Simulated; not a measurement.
# Cl2 with GeH4: superposition error and deformation, part 3 of 3

Gaussian basis. Earlier steps stand in the parts before.

## Step 25: B97M-V/def2-TZVPPD

The inputs:

free-a/in.yaml

```yaml
crystal:
  periodic: [false, false, false]
  atoms:
    - {symbol: Cl, position_ang: [-0.064488, -0.211296, -2.334181]}
    - {symbol: Cl, position_ang: [0.189308, 0.376452, -4.210418]}
basis:
  gaussian: {orbitals: "def2-TZVPPD.json"}
hamiltonian: {xc: {name: B97M-V}}
```

free-b/in.yaml

```yaml
crystal:
  periodic: [false, false, false]
  atoms:
    - {symbol: Ge, position_ang: [-0.024985, -0.033013, 1.308919]}
    - {symbol: H, position_ang: [-0.276328, -0.669230, 2.682321]}
    - {symbol: H, position_ang: [-0.417000, -1.025211, 0.206171]}
    - {symbol: H, position_ang: [1.461835, 0.320871, 1.173580]}
    - {symbol: H, position_ang: [-0.868443, 1.241527, 1.173608]}
basis:
  gaussian: {orbitals: "def2-TZVPPD.json"}
hamiltonian: {xc: {name: B97M-V}}
```

The same command starts each run, in its folder.

Run with:

```console
$ dft run in.yaml --threads 4 --pin off --events-out ev --progress --plain --max-ram 9574MiB
```

free-a printed, cut to the lines that bear on the results:

```text
Functional definition: B97M-V
  name "B97M-V"
  cite "Mardirossian & Head-Gordon, J. Chem. Phys. 142, 074111 (2015) doi:10.1063/1.4907719"
  cite "Becke, J. Chem. Phys. 107, 8554 (1997) doi:10.1063/1.475007"
  cite "Vydrov & Van Voorhis, J. Chem. Phys. 133, 244103 (2010) doi:10.1063/1.3521275"
  # Of w^i u^j: cxij and so on, Table III.
[...]
  gx(w, u) = cx00 + cx01*u + cx02*u^2 + (cx10 + cx11*u)*w
[...]
  gos(w, u) = cos00 + cos01*u + cos03*u^3 + cos10*w + cos32*w^3*u^2
[...]
      + integral(e_c_pw_mod_opposite_spin*gos(b97_w_opposite, b97_u_opposite)) + vv10(b, c)
648 factors; their error is unknown
[...]
mean field -25038.55717207 eV, -920.1500043298 hartree, gradient 1.6e-5 eV, S^2 0.000000; 0 other end points of the search recorded, 0 dependent functions left out
reference -25038.55725193 eV, -920.1500072649 hartree; 17, 17 occupied and 85, 85 virtual orbitals, 648 factors
Total energy: -25038.55725193 eV, -920.1500072649 hartree
```

Log of free-b, cut to the lines that bear on the results:

```text
[... 5 set-up lines as earlier in the session ...]
  # Of w^i u^j: cxij and so on, Table III.
[...]
  gx(w, u) = cx00 + cx01*u + cx02*u^2 + (cx10 + cx11*u)*w
[...]
  gos(w, u) = cos00 + cos01*u + cos03*u^3 + cos10*w + cos32*w^3*u^2
[...]
      + integral(e_c_pw_mod_opposite_spin*gos(b97_w_opposite, b97_u_opposite)) + vv10(b, c)
609 factors; their error is unknown
[...]
mean field -56572.57437615 eV, -2079.0037620555 hartree, gradient 2.2e-5 eV, S^2 0.000000; 0 other end points of the search recorded, 0 dependent functions left out
reference -56572.57442131 eV, -2079.0037637150 hartree; 18, 18 occupied and 104, 104 virtual orbitals, 609 factors
Total energy: -56572.57442131 eV, -2079.0037637150 hartree
```

Times: 0.55 s (free-a), 0.9 s (free-b) on 4 threads of Intel Xeon 6975P-C, shared host.

## Step 26: HSE06-D4/def2-TZVPPD

The same edit goes into each in.yaml of step 25 (free-a, free-b):

```diff
-hamiltonian: {xc: {name: B97M-V}}
+hamiltonian: {xc: hse06, dispersion: d4}
```

Each run has its own folder and the same command.

Run with:

```console
$ dft run in.yaml --threads 4 --pin off --events-out ev --progress --plain --max-ram 9574MiB
```

Output in free-a, cut to the lines that bear on the results:

```text
[... 6 set-up lines as earlier in the session ...]
[...]
668 factors; their error is unknown
41 factors; integrals over basis functions are off by at most 3.0e-4 eV
[...]
mean field -25036.54277752 eV, -920.0759766956 hartree, gradient 1.8e-5 eV, S^2 0.000000; 0 other end points of the search recorded, 0 dependent functions left out
reference -25036.54282913 eV, -920.0759785922 hartree; 17, 17 occupied and 85, 85 virtual orbitals, 668 factors
Total energy: -25036.56624840 eV, -920.0768392346 hartree
```

Log of free-b, cut to the lines that bear on the results:

```text
[... 6 set-up lines as earlier in the session ...]
[...]
662 factors; their error is unknown
67 factors; integrals over basis functions are off by at most 1.8e-6 eV
[...]
mean field -56575.71485518 eV, -2079.1191725312 hartree, gradient 6.1e-5 eV, S^2 0.000000; 0 other end points of the search recorded, 0 dependent functions left out
reference -56575.71488755 eV, -2079.1191737207 hartree; 18, 18 occupied and 104, 104 virtual orbitals, 662 factors
Total energy: -56575.74738503 eV, -2079.1203679808 hartree
```

Wall times: 0.35 s (free-a), 0.45 s (free-b) on 4 threads of Intel Xeon 6975P-C, shared host.

## Step 27: CCSD(T)/def2-TZVPPD

Each input of step 26 (free-a, free-b) changes in the same lines:

```diff
-hamiltonian: {xc: hse06, dispersion: d4}
+correlation: {method: ccsd_t}
```

One command serves all of them, each in its own folder.

Run with:

```console
$ dft run in.yaml --threads 4 --pin off --events-out ev --progress --plain --max-ram 9574MiB
```

Log of free-a, cut to the lines that bear on the results:

```text
[... 4 set-up lines as earlier in the session ...]
[...]
597 factors; integrals over basis functions are off by at most 9.7e-4 eV
[...]
mean field -25006.84276869 eV, -918.9845215026 hartree, gradient 2.3e-6 eV, S^2 0.000000; 0 other end points of the search recorded, 0 dependent functions left out
10 core orbitals not correlated: weight in the atoms' cores, before any rotation towards them, 1.000 or more for the frozen orbitals, at most 0.000 for the correlated occupied ones
reference -25006.84276869 eV, -918.9845215026 hartree; 7, 7 occupied and 85, 85 virtual orbitals, 597 factors
second order -10.39256454 eV of doubles, -0.00000000 eV of singles
cycle   1  -10.98839830 eV  change   -6.0e-1 eV  update   6.3e-2
[...]
cycle   9  -11.29346148 eV  change   -6.5e-7 eV  update   4.9e-6
perturbative correction -0.50326546 eV, -0.0184946646 hartree
Total energy: -25018.63949563 eV, -919.4180432216 hartree
```

free-b printed, cut to the lines that bear on the results:

```text
[... 4 set-up lines as earlier in the session ...]
[...]
694 factors; integrals over basis functions are off by at most 4.4e-4 eV
[...]
mean field -56536.53900438 eV, -2077.6794865686 hartree, gradient 2.9e-6 eV, S^2 0.000000; 0 other end points of the search recorded, 0 dependent functions left out
9 core orbitals not correlated: weight in the atoms' cores, before any rotation towards them, 1.000 or more for the frozen orbitals, at most 0.000 for the correlated occupied ones
reference -56536.53900438 eV, -2077.6794865686 hartree; 9, 9 occupied and 104, 104 virtual orbitals, 694 factors
second order -7.64828377 eV of doubles, -0.00000000 eV of singles
cycle   1  -7.82835117 eV  change   -1.8e-1 eV  update   7.3e-2
[...]
cycle   8  -8.18976911 eV  change   -8.5e-6 eV  update   9.2e-6
perturbative correction -0.23372206 eV, -0.0085891272 hartree
Total energy: -56544.96249555 eV, -2077.9890441594 hartree
```

They took 0.65 s (free-a), 1.2 s (free-b) on 4 threads of Intel Xeon 6975P-C, shared host.

## Step 28: The split

```
      method  interaction with counterpoise (meV)  without  superposition error  deformation  binding energy
      PBE-D4                                  -73      -81                    8           -1             -75
   revPBE-D4                                  -45      -53                    8           -2             -47
     BLYP-D4                                  -54      -62                    8           -4             -58
   r2SCAN-D4                                  -58      -67                    9            0             -58
      B97M-V                                  -60      -71                   10            1             -60
     PBE0-D4                                  -54      -62                    8            1             -53
    B3LYP-D4                                  -50      -58                    8           -1             -51
    HSE06-D4                                  -56      -64                    8            1             -54
     wB97X-V                                  -38      -46                    8            2             -37
     wB97M-V                                  -41      -48                    7            1             -40
      B2PLYP                                  -14      -29                   16            0             -14
Hartree-Fock                                   57       48                    9            2              59
         MP2                                  -43      -78                   35            1             -41
        CCSD                                  -15      -48                   33            0             -15
     CCSD(T)                                  -29      -64                   35           -1             -30
```

## Step 29: What came out

The summary covers parts 1 to 3.

| quantity | value |
| --- | --- |
| interaction, CCSD(T) | -29 meV |
| superposition error | 35 meV |
| deformation | -1 meV |
| binding energy | -30 meV |

In this basis the superposition error is 35 meV for CCSD(T) and 8 meV on average for the plain functionals: correlated methods borrow far more, since they need many more functions to converge. The free shapes are PBE0-D4 minima, so other methods can show a small negative deformation energy.
